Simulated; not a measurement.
**MnS (F-43m): energies of magnetic orders**

Which of a few magnetic orders of MnS (F-43m) is lowest at one geometry?

Program: an electronic-structure code. Level of theory: DFT PBE+U (U_eff = 3.9 eV on Mn 3d), scalar-relativistic, plane waves, PAW. These are calculated values, not measurements.

### 1 The structure to begin with

Symmetry: F-43m, No. 216, cubic system. Conventional cell: a = 5.746 Å, b = 5.746 Å, c = 5.746 Å, α = 90.00°, β = 90.00°, γ = 90.00°. Mn (site symmetry -43m) has 4 S at 2.49 Å as nearest neighbours. S (site symmetry -43m) is surrounded by 4 Mn at 2.49 Å.

Structure file:

```
CELL_PARAMETERS angstrom
0.00000 2.87313 2.87313
2.87313 0.00000 2.87313
2.87313 2.87313 0.00000
ATOMIC_POSITIONS crystal
Mn 0.00000 0.00000 0.00000
S 0.25000 0.25000 0.25000
```

This cell comes from an earlier session at PBE+U (U_eff = 3.9 eV on Mn 3d): 23.717 Å³/atom at -0.04 GPa, on a 8×8×8 mesh.

### 2 Coarse mesh, to find the state of the open shells

File input.yaml:

```yaml
crystal:
  lattice:
    - [0.0, 2.873125845, -2.873125845]
    - [0.0, 2.873125845, 2.873125845]
    - [5.74625169, 0.0, 0.0]
  atoms:
    - { symbol: Mn, position: [0.0, 0.0, 0.0], spin: 5.0 }
    - { symbol: S, position: [0.0, 0.5, 0.25] }
    - { symbol: Mn, position: [0.5, 0.5, 0.5], spin: -5.0 }
    - { symbol: S, position: [0.5, 1.0, 0.75] }
basis:
  ecutwfc: 420
  ecutrho_ratio: 4
kpoints:
  mp_grid: { grid: [4, 4, 3] }
hamiltonian:
  xc: pbe
  hubbard: { sites: [{ species: Mn, l: d, u_eff: 3.9 }] }
scf:
  occupations: { method: gaussian, width: 0.05 }
output:
  forces: true
  stress: true
  eigenvalues: true
  populations: true
  hubbard: { sites: [{ species: Mn, l: d }] }
magnetization:
  spin_polarized: true
```

Started as:

```bash
> dft run input.yaml --threads 4 --pin off --max-ram 10240MiB --backend cpu --events-out ev --progress --plain --runs-dir out
```

The log of the run:

```text
Warning: RAYON_NUM_THREADS=4 ignored (pool sized by the plan → 4); use --threads N
Mn: projections on atomic orbitals take those of the free atom [Ne] 3s2 3p6 3d5 4s2, of charge +0.00 (hamiltonian.pseudopotentials.projection_atoms); the dataset's partial waves leave at most 9.0e-7 of an orbital's norm unspanned inside its sphere
S: projections on atomic orbitals take those of the free atom [Ne] 3s2 3p4, of charge +0.00 (hamiltonian.pseudopotentials.projection_atoms); the dataset's partial waves leave at most 1.6e-7 of an orbital's norm unspanned inside its sphere
Engine: dft, x86_64-unknown-linux-gnu
Pseudopotentials: kind: paw
Pseudopotential: Mn, paw, valence charge 15, recommended cutoff 420 eV (normal), Mn.paw
Pseudopotential: S, paw, valence charge 6, recommended cutoff 420 eV (normal), S.paw
Functional definition: PBE
  parameter kappa = 0.804
  parameter beta = 0.06672455060314922
  exchange = pbe_x(kappa = kappa, mu = beta*pi^2/3)
  correlation = pbe_c(beta = beta)
Crystal: 4 atoms, lattice volume = 94.869 Å³
Basis set: ecut = 420 eV, 1875 PW (Γ), exchange–correlation on 60×60×80 points (8 copies of the dense FFT grid, shifted against one another)
Bands: 32, of which v1, the nominal top of the filled ones, is band 21 counted from 1 (20 counted from 0)
Symmetry: 8 space group operations
Space group: P-4m2 (ITA 115), of the structure as read, at distance tolerance 4.6e-5 Å
Magnetic group: BNS 115.290 (UNI 950), of the structure as read, at distance tolerance 4.6e-5 Å
k-points: 12 of 48 (time reversal used)
Non-local potential: Mn, projectors of the file, l = 0: 3, l = 1: 2, l = 2: 3, l = 3: 1
Non-local potential: S, projectors of the file, l = 0: 2, l = 1: 2, l = 2: 2
PAW form: soft (Blöchl's): semilocal exchange-correlation on the pseudo side does not see the compensation charge
PAW one-centre angular grid: Mn, 590 points (default); XC on 64 Gauss nodes
PAW one-centre angular grid: S, 110 points (default); XC on 64 Gauss nodes
Initial density: superposition of atomic densities (chi_scale 0.1, normalization cell, long waves kept (reshape's long-wave potential 0.00 eV rms))
Starting moments: Σ|m| = 10 μB on 2 of 4 sites
Starting magnetic order: antiferromagnet; a translation exchanges its spin sublattices: spin-degenerate at every k-point
Initial wavefunctions: pseudopotential atomic-orbital guess
Functional: x = pbe(κ = 0.804, μ = 0.2195149727645171), c = pbe(β = 0.06672455060314922)
SCF iter   1: F=—  HF=-9602.637435 eV  |F-HF|=—  |Δ(HF+E_count)|=         —  Δρ=3.78e-2 (↑3.78e-2 ↓3.78e-2)  dr2=4.13e0  dr2_m=1.35e-1  M=0.000 μB ∫|m|=9.506 μB  β_m=1.00  ethr=3.10e-3  ⟨swp⟩=5.5  Hψ=1567  notcnv=0
preconditioner: auto → Resta (q_TF=auto, 2.382 Å⁻¹)  ε∞=4.9  [insulator: Δε(μ)=2.698 eV  Ē_g=9.791 eV  σ=0.050 eV  W_gap=1.00  n_scr=20 (ndim 8)  ℏωp=19.4 eV  f_vac=0.002  D(μ)=0.00/eV (n_scr^D=0)  ε∞_Penn≈4.9]
spin=Collinear: Resta preconditioning applied to the charge; magnetization (m = ρ↑ − ρ↓) channel mixes plain (no charge-response kernel on spin).
SCF iter   2: F=—  HF=-9602.710375 eV  |F-HF|=—  |Δ(HF+E_count)|=   7.29e-2  Δρ=1.58e-2 (↑1.58e-2 ↓1.58e-2)  dr2=9.47e-1  dr2_m=1.99e-2  M=0.000 μB ∫|m|=9.640 μB  β_m=1.00  ethr=3.10e-3  ⟨swp⟩=2.9  Hψ=776  notcnv=0  defer=56
SCF iter   3: F=—  HF=-9602.561150 eV  |F-HF|=—  |Δ(HF+E_count)|=   1.49e-1  Δρ=6.93e-3 (↑6.93e-3 ↓6.93e-3)  dr2=1.94e-1  dr2_m=5.78e-3  M=0.000 μB ∫|m|=9.709 μB  β_m=1.00  ethr=2.25e-3  ⟨swp⟩=2.2  Hψ=683  notcnv=0  defer=53
SCF iter   4: F=—  HF=-9602.562711 eV  |F-HF|=—  |Δ(HF+E_count)|=   1.56e-3  Δρ=2.49e-3 (↑2.49e-3 ↓2.49e-3)  dr2=1.40e-2  dr2_m=1.09e-3  M=0.000 μB ∫|m|=9.746 μB  β_m=1.00  ethr=4.62e-4  ⟨swp⟩=2.1  Hψ=551  notcnv=0  defer=53
SCF iter   5: F=—  HF=-9602.576327 eV  |F-HF|=—  |Δ(HF+E_count)|=   1.36e-2  Δρ=1.34e-3 (↑1.34e-3 ↓1.34e-3)  dr2=4.74e-3  dr2_m=9.59e-5  M=0.000 μB ∫|m|=9.752 μB  β_m=1.00  ethr=3.32e-5  ⟨swp⟩=2.4  Hψ=620  notcnv=0  defer=53
SCF iter   6: F=—  HF=-9602.580977 eV  |F-HF|=—  |Δ(HF+E_count)|=   4.65e-3  Δρ=5.07e-4 (↑5.07e-4 ↓5.07e-4)  dr2=4.71e-4  dr2_m=1.47e-5  M=0.000 μB ∫|m|=9.752 μB  β_m=1.00  ethr=1.13e-5  ⟨swp⟩=2.0  Hψ=557  notcnv=0  defer=53
SCF iter   7: F=—  HF=-9602.581768 eV  |F-HF|=—  |Δ(HF+E_count)|=   7.92e-4  Δρ=3.24e-4 (↑3.24e-4 ↓3.24e-4)  dr2=1.43e-4  dr2_m=3.71e-5  M=0.000 μB ∫|m|=9.749 μB  β_m=0.30  ethr=1.12e-6  ⟨swp⟩=2.0  Hψ=574  notcnv=0  defer=53
Mixer restart at iter 7: flushing history
spin-set hold released at iteration 7 (site moments contracting): the magnetisation degrees of freedom join the quasi-Newton model from the next iteration; the mixer history was flushed
SCF iter   8: F=—  HF=-9602.581924 eV  |F-HF|=—  |Δ(HF+E_count)|=   1.56e-4  Δρ=3.25e-4 (↑3.25e-4 ↓3.25e-4)  dr2=1.02e-4  dr2_m=5.68e-5  M=0.000 μB ∫|m|=9.746 μB  β_m=0.65  ethr=3.41e-7  ⟨swp⟩=2.0  Hψ=560  notcnv=0  defer=53
SCF iter   9: F=—  HF=-9602.582558 eV  |F-HF|=—  |Δ(HF+E_count)|=   6.34e-4  Δρ=2.21e-4 (↑2.21e-4 ↓2.21e-4)  dr2=1.62e-5  dr2_m=3.71e-5  M=0.000 μB ∫|m|=9.740 μB  β_m=0.81  ethr=2.42e-7  ⟨swp⟩=2.0  Hψ=641  notcnv=0  defer=53
SCF iter  10: F=—  HF=-9602.582583 eV  |F-HF|=—  |Δ(HF+E_count)|=   2.46e-5  Δρ=8.10e-5 (↑8.10e-5 ↓8.10e-5)  dr2=2.13e-5  dr2_m=1.54e-7  M=0.000 μB ∫|m|=9.739 μB  β_m=0.72  ethr=3.86e-8  ⟨swp⟩=2.0  Hψ=636  notcnv=0  defer=53
SCF iter  11: F=—  HF=-9602.582580 eV  |F-HF|=—  |Δ(HF+E_count)|=   3.05e-6  Δρ=2.73e-5 (↑2.73e-5 ↓2.73e-5)  dr2=1.67e-6  dr2_m=2.25e-7  M=0.000 μB ∫|m|=9.739 μB  β_m=0.83  ethr=3.86e-8  ⟨swp⟩=2.0  Hψ=559  notcnv=0  defer=53
SCF iter  12: F=—  HF=-9602.582582 eV  |F-HF|=—  |Δ(HF+E_count)|=   2.23e-6  Δρ=6.78e-6 (↑6.78e-6 ↓6.78e-6)  dr2=2.85e-7  dr2_m=5.75e-10  M=0.000 μB ∫|m|=9.739 μB  β_m=0.92  ethr=3.99e-9  ⟨swp⟩=2.0  Hψ=467  notcnv=0  defer=53
SCF iter  13: F=-9602.582583 eV  HF=-9602.582583 eV  |F-HF|=7.97e-9  |Δ(HF+E_count)|=   7.06e-7  Δρ=1.74e-6 (↑1.74e-6 ↓1.74e-6)  dr2=1.18e-8  dr2_m=2.04e-10  M=0.000 μB ∫|m|=9.739 μB  ethr=2.38e-10  ⟨swp⟩=9.4  Hψ=2018  notcnv=0
SCF 1 converged in 13 iterations: F = -9602.582583 eV  dr2 = 1.18e-8
SCF converged after 13 iterations
Magnetization: 0.0000 μB (21.0000 up, 21.0000 down)
Absolute magnetization: 9.7388 μB (∫|ρ↑−ρ↓|, with the PAW one-centre terms)
Spin contamination: 4.9588 ħ² per cell (⟨S²⟩ above its minimum at these occupations)
Per-site moments (μB) at R_I (Å): [(4.364126986818145, 1.026382487641348), (-1.465822485754242e-17, 1.026382487641348), (-4.364126986818143, 1.026382487641348), (-6.153338136471696e-17, 1.026382487641348)]
Free energy (F): -9602.582583 eV
Harris-Foulkes:  -9602.582583 eV  (|F-HF|=7.97e-9)
Internal energy: -9602.582583 eV  (E = F + TS)
E sigma→0 (E₀):  -9602.582583 eV
Fermi energy:    6.445950 eV
--- Per-component energies (eV) ---
  E_band       = -771.529876
  E_kinetic    = 805.366848
  E_local      = -5725.461983  (includes V_loc(G=0)·N_el)
  E_nonlocal   = 560.797158
  E_hartree    = 2343.388762
  E_xc         = -414.243659
  E_vxc        = -455.826935  (∫ρ·V_xc dr)
  E_hubbard    = 1.121012  (on-site DFT+U / exact-exchange correction)
  E_vhub       = -18.227200  (the Hubbard potential's part of the band-sum identity)
  E_paw        = -3813.118674  (= ΣΔE_a)
  E_vpaw       = -624.947051  (= ΣTr[D̂ρ^β])
  E_aug_tail   = -0.000016  (compensation charges beyond the density's cutoff)
  E_ewald      = -3360.432032
  E_smearing   = -0.000000  (= −TS)
  E_closure    = 0.000000  (closes the sum)
  Σ components = -9602.582583   (vs F -9602.582583, Δ=0.00e0)
--- Forces (eV/Å), atoms counted from 1 ---
  atom   1  Mn     0.00000000     0.00000000     0.00000000
  atom   2  S     -0.00000000    -0.00000000     0.00000000
  atom   3  Mn     0.00000000     0.00000000     0.00000000
  atom   4  S      0.00000000     0.00000000     0.00000000
  max |Σ_I F_I| component: 5.42e-18 eV/Å
--- Stress (GPa, compression-positive) ---
       -1.626829      -0.000000       0.000000
        0.000000      -1.250977       0.000000
       -0.000000       0.000000      -1.250977
  P = ⅓ Tr σ = -1.3763 GPa (-13.763 kbar)
--- Band table (eV; the first three rows and the last of 24) ---
[... 4 lines left out ...]
Occupation matrices written to <dir>
--- Löwdin populations: 4 sites ---
  site symbol       q [e]    m [muB]
     0     Mn     13.8470     4.7369
     1      S      7.0095     0.0000
     2     Mn     13.8470    -4.7369
     3      S      7.0095     0.0000
  spilling = 0.006833 (of n_electrons = 42.000000)
--- Occupation matrices: 2 shells (run DFT+U table (all-electron-ortho-atomic); ε = 3.93e-4) ---
  Mn0 d_3D: site group Td (-43m); on the run's cell D2d (-42m)
  Mn0 d_3D up     Tr n = 4.9713  λ = 0.992 0.993 0.993 0.997 0.997  [yz 1.00 (T2 1.00) T2(1.00)/B2(1.00) | 2× xz 0.50 (T2 1.00) T2(1.00)/E(1.00) | 2× z2 0.50 (E 1.00) E(1.00)/A1(0.50)]
  Mn0 d_3D dn     Tr n = 0.2772  λ = 0.024 0.027 0.074 0.074 0.079  [x2-y2 0.75 (E 1.00) E(1.00)/A1(1.00) | z2 0.75 (E 1.00) E(1.00)/B1(1.00) | 2× xz 0.50 (T2 1.00) T2(1.00)/E(1.00) | yz 1.00 (T2 1.00) T2(1.00)/B2(1.00)]
  Mn2 d_3D: site group Td (-43m); on the run's cell D2d (-42m)
  Mn2 d_3D up     Tr n = 0.2772  λ = 0.024 0.027 0.074 0.074 0.079  [x2-y2 0.75 (E 1.00) E(1.00)/A1(1.00) | z2 0.75 (E 1.00) E(1.00)/B1(1.00) | 2× xz 0.50 (T2 1.00) T2(1.00)/E(1.00) | yz 1.00 (T2 1.00) T2(1.00)/B2(1.00)]
  Mn2 d_3D dn     Tr n = 4.9713  λ = 0.992 0.993 0.993 0.997 0.997  [yz 1.00 (T2 1.00) T2(1.00)/B2(1.00) | 2× xz 0.50 (T2 1.00) T2(1.00)/E(1.00) | 2× z2 0.50 (E 1.00) E(1.00)/A1(0.50)]
  Tr n, λ and their labels are of the run-group-symmetrised matrices; stabiliser: 16 of 32 elements of G0×{1,Θ} (closed), max defect 2.7e-15 at τ = 8.3e-5
```

Run time: 1.8 s. Hardware: 4 threads of Intel Xeon Platinum 8488C (Sapphire Rapids), shared host; peak memory 0.47 GiB.

Read off: volume 23.717 Å³/atom, pressure -1.38 GPa, gap on the mesh 2.57 eV, moments in the atoms' spheres Mn 4.36, -4.36 μB.

### 3 Antiferromagnetic, propagation vector (1, 0, 0)

input.yaml, as its differences from that of step 2:

```diff
@@ -14,3 +14,3 @@
 kpoints:
-  mp_grid: { grid: [4, 4, 3] }
+  mp_grid: { grid: [6, 6, 4] }
 hamiltonian:
@@ -20,2 +20,3 @@
   occupations: { method: gaussian, width: 0.05 }
+  lower_state_search: "off"
 output:
@@ -28 +29,7 @@
   spin_polarized: true
+checkpoint:
+  read: start.run
+  write: ck
+  compress: false
+  write_wavefunctions: false
+  write_every: 100000
```

It reads its starting density from start.run, saved by an earlier run on this cell.

Started as:

```bash
> dft run input.yaml --threads 4 --pin off --max-ram 10240MiB --backend cpu --events-out ev --progress --plain --runs-dir out
```

The log of the run:

```text
Warning: RAYON_NUM_THREADS=4 ignored (pool sized by the plan → 4); use --threads N
Mn: projections on atomic orbitals take those of the free atom [Ne] 3s2 3p6 3d5 4s2, of charge +0.00 (hamiltonian.pseudopotentials.projection_atoms); the dataset's partial waves leave at most 9.0e-7 of an orbital's norm unspanned inside its sphere
S: projections on atomic orbitals take those of the free atom [Ne] 3s2 3p4, of charge +0.00 (hamiltonian.pseudopotentials.projection_atoms); the dataset's partial waves leave at most 1.6e-7 of an orbital's norm unspanned inside its sphere
[... 9 set-up lines as earlier in the session ...]
Crystal: 4 atoms, lattice volume = 94.869 Å³
Basis set: ecut = 420 eV, 1875 PW (Γ), exchange–correlation on 60×60×80 points (8 copies of the dense FFT grid, shifted against one another)
Bands: 32, of which v1, the nominal top of the filled ones, is band 21 counted from 1 (20 counted from 0)
[... 2 set-up lines as earlier in the session ...]
Magnetic group: BNS 115.290 (UNI 950), of the structure as read, at distance tolerance 4.6e-5 Å
k-points: 30 of 144 (time reversal used)
[... 5 set-up lines as earlier in the session ...]
Initial density: read from a saved state, or passed on in memory by an earlier SCF of this step, an earlier step, the calling program or the single point that the run made first
Stability of the state it starts from, as read at its close in the collinear treatment: not read negative (Ritz values of 1 − χ₀K, real part plus size of imaginary part, from 0.91 to 0.95, by its mixing steps under the symmetry group of the SCF that read it); its run was given moments
Starting moments: Σ|m| = 10 μB on 2 of 4 sites; this step starts from the density that it was given
[... 2 set-up lines as earlier in the session ...]
the translation (0.5, 0.5, 0.5) carries every atom to within crystal.symmetry.tolerance of an atom of its element with the starting moment reversed, but both spin channels are solved: the run starts from a saved state that isn't shown to keep it, or this solve from the single point that its walk made first
iter 1 solved again at ethr=1.55e-7 eV; its pass at ethr=3.10e-3 eV (dr2=6.52e-5 eV) is discarded
SCF iter   1: F=—  HF=-9602.592270 eV  |F-HF|=—  |Δ(HF+E_count)|=         —  Δρ=9.41e-5 (↑9.41e-5 ↓9.41e-5)  dr2=2.66e-5  dr2_m=3.04e-6  M=0.000 μB ∫|m|=9.742 μB  β_m=0.30  ethr=1.55e-7  ⟨swp⟩=3.0  Hψ=12716  notcnv=0
preconditioner: auto → Resta (q_TF=auto, 2.382 Å⁻¹)  ε∞=5.0  [insulator: Δε(μ)=2.568 eV  Ē_g=9.775 eV  σ=0.050 eV  W_gap=1.00  n_scr=20 (ndim 8)  ℏωp=19.4 eV  f_vac=0.059  D(μ)=0.00/eV (n_scr^D=0)  ε∞_Penn≈5.0]
spin=Collinear: Resta preconditioning applied to the charge; magnetization (m = ρ↑ − ρ↓) channel mixes plain (no charge-response kernel on spin).
SCF iter   2: F=—  HF=-9602.592269 eV  |F-HF|=—  |Δ(HF+E_count)|=   5.10e-7  Δρ=6.84e-5 (↑6.84e-5 ↓6.84e-5)  dr2=1.25e-5  dr2_m=1.83e-6  M=0.000 μB ∫|m|=9.742 μB  β_m=0.64  ethr=6.34e-8  ⟨swp⟩=1.0  Hψ=1920  notcnv=0
SCF iter   3: F=—  HF=-9602.592272 eV  |F-HF|=—  |Δ(HF+E_count)|=   2.76e-6  Δρ=1.41e-5 (↑1.41e-5 ↓1.41e-5)  dr2=5.02e-7  dr2_m=8.86e-8  M=0.000 μB ∫|m|=9.743 μB  β_m=0.82  ethr=2.97e-8  ⟨swp⟩=2.0  Hψ=2700  notcnv=0
SCF iter   4: F=-9602.592273 eV  HF=-9602.592273 eV  |F-HF|=2.12e-8  |Δ(HF+E_count)|=   5.37e-7  Δρ=4.09e-6 (↑4.09e-6 ↓4.04e-6)  dr2=6.35e-8  dr2_m=2.55e-9  M=0.000 μB ∫|m|=9.743 μB  ethr=2.38e-10  ⟨swp⟩=5.3  Hψ=7947  notcnv=0
SCF 1 converged in 4 iterations: F = -9602.592273 eV  dr2 = 6.35e-8
SCF converged after 4 iterations
Magnetization: 0.0000 μB (21.0000 up, 21.0000 down)
Absolute magnetization: 9.7426 μB (∫|ρ↑−ρ↓|, with the PAW one-centre terms)
Spin contamination: 4.9594 ħ² per cell (⟨S²⟩ above its minimum at these occupations)
Per-site moments (μB) at R_I (Å): [(4.364773777164462, 1.026382487641348), (-2.995659841999158e-8, 1.026382487641348), (-4.3647738600257, 1.026382487641348), (-2.995659804006508e-8, 1.026382487641348)]
Free energy (F): -9602.592273 eV
Harris-Foulkes:  -9602.592273 eV  (|F-HF|=2.12e-8)
Internal energy: -9602.592273 eV  (E = F + TS)
E sigma→0 (E₀):  -9602.592273 eV
Fermi energy:    6.443608 eV
--- Per-component energies (eV) ---
  E_band       = -771.639112
  E_kinetic    = 805.287577
  E_local      = -5725.271320  (includes V_loc(G=0)·N_el)
  E_nonlocal   = 560.789291
  E_hartree    = 2343.243124
  E_xc         = -414.231685
  E_vxc        = -455.811823  (∫ρ·V_xc dr)
  E_hubbard    = 1.119506  (on-site DFT+U / exact-exchange correction)
  E_vhub       = -18.227758  (the Hubbard potential's part of the band-sum identity)
  E_paw        = -3813.096718  (= ΣΔE_a)
  E_vpaw       = -624.910046  (= ΣTr[D̂ρ^β])
  E_aug_tail   = -0.000016  (compensation charges beyond the density's cutoff)
  E_ewald      = -3360.432032
  E_smearing   = -0.000000  (= −TS)
  E_closure    = 0.000000  (closes the sum)
  Σ components = -9602.592273   (vs F -9602.592273, Δ=0.00e0)
--- Forces (eV/Å), atoms counted from 1 ---
  atom   1  Mn     0.00000000    -0.00000000     0.00000000
  atom   2  S      0.00000020     0.00000000     0.00000000
  atom   3  Mn     0.00000000     0.00000000     0.00000000
  atom   4  S     -0.00000020     0.00000000     0.00000000
  max |Σ_I F_I| component: 6.07e-18 eV/Å
--- Stress (GPa, compression-positive) ---
       -1.605673       0.000000      -0.000000
        0.000000      -1.291392      -0.000000
       -0.000000      -0.000000      -1.291392
  P = ⅓ Tr σ = -1.3962 GPa (-13.962 kbar)
--- Band table (eV; the first three rows and the last of 60) ---
[... 4 lines left out ...]
Occupation matrices written to <dir>
--- Löwdin populations: 4 sites ---
  site symbol       q [e]    m [muB]
     0     Mn     13.8472     4.7378
     1      S      7.0087    -0.0000
     2     Mn     13.8472    -4.7378
     3      S      7.0087    -0.0000
  spilling = 0.006862 (of n_electrons = 42.000000)
--- Occupation matrices: 2 shells (run DFT+U table (all-electron-ortho-atomic); ε = 9.36e-4) ---
  Mn0 d_3D: site group Td (-43m); on the run's cell D2d (-42m)
  Mn0 d_3D up     Tr n = 4.9712  λ = 0.992 0.993 0.993 0.997 0.997  [yz 1.00 (T2 1.00) T2(1.00)/B2(1.00) | 2× xz 0.50 (T2 1.00) T2(1.00)/E(1.00) | 2× z2 0.50 (E 1.00) E(1.00)/A1(0.50)]
  Mn0 d_3D dn     Tr n = 0.2767  λ = 0.024 0.027 0.073 0.073 0.079  [x2-y2 0.75 (E 1.00) E(1.00)/A1(1.00) | z2 0.75 (E 1.00) E(1.00)/B1(1.00) | 2× xz 0.50 (T2 1.00) T2(1.00)/E(1.00) | yz 1.00 (T2 1.00) T2(1.00)/B2(1.00)]
  Mn2 d_3D: site group Td (-43m); on the run's cell D2d (-42m)
  Mn2 d_3D up     Tr n = 0.2767  λ = 0.024 0.027 0.073 0.073 0.079  [x2-y2 0.75 (E 1.00) E(1.00)/A1(1.00) | z2 0.75 (E 1.00) E(1.00)/B1(1.00) | 2× xz 0.50 (T2 1.00) T2(1.00)/E(1.00) | yz 1.00 (T2 1.00) T2(1.00)/B2(1.00)]
  Mn2 d_3D dn     Tr n = 4.9712  λ = 0.992 0.993 0.993 0.997 0.997  [yz 1.00 (T2 1.00) T2(1.00)/B2(1.00) | 2× xz 0.50 (T2 1.00) T2(1.00)/E(1.00) | 2× z2 0.50 (E 1.00) E(1.00)/A1(0.50)]
  Tr n, λ and their labels are of the run-group-symmetrised matrices; stabiliser: 16 of 32 elements of G0×{1,Θ} (closed), max defect 1.1e-7 at τ = 2.0e-4
```

It took 2.8 s on 4 threads of Intel Xeon Platinum 8488C (Sapphire Rapids), shared host; peak memory 0.54 GiB.

Result: volume 23.717 Å³/atom, pressure -1.40 GPa, mesh gap 2.57 eV, moments in the atoms' spheres Mn 4.36, -4.36 μB.

In this order, neighbours among magnetic atoms: 4 of 12 parallel, 6 of 6 parallel (shell by shell, nearest first).

(Part 1 of 3 ends here.)
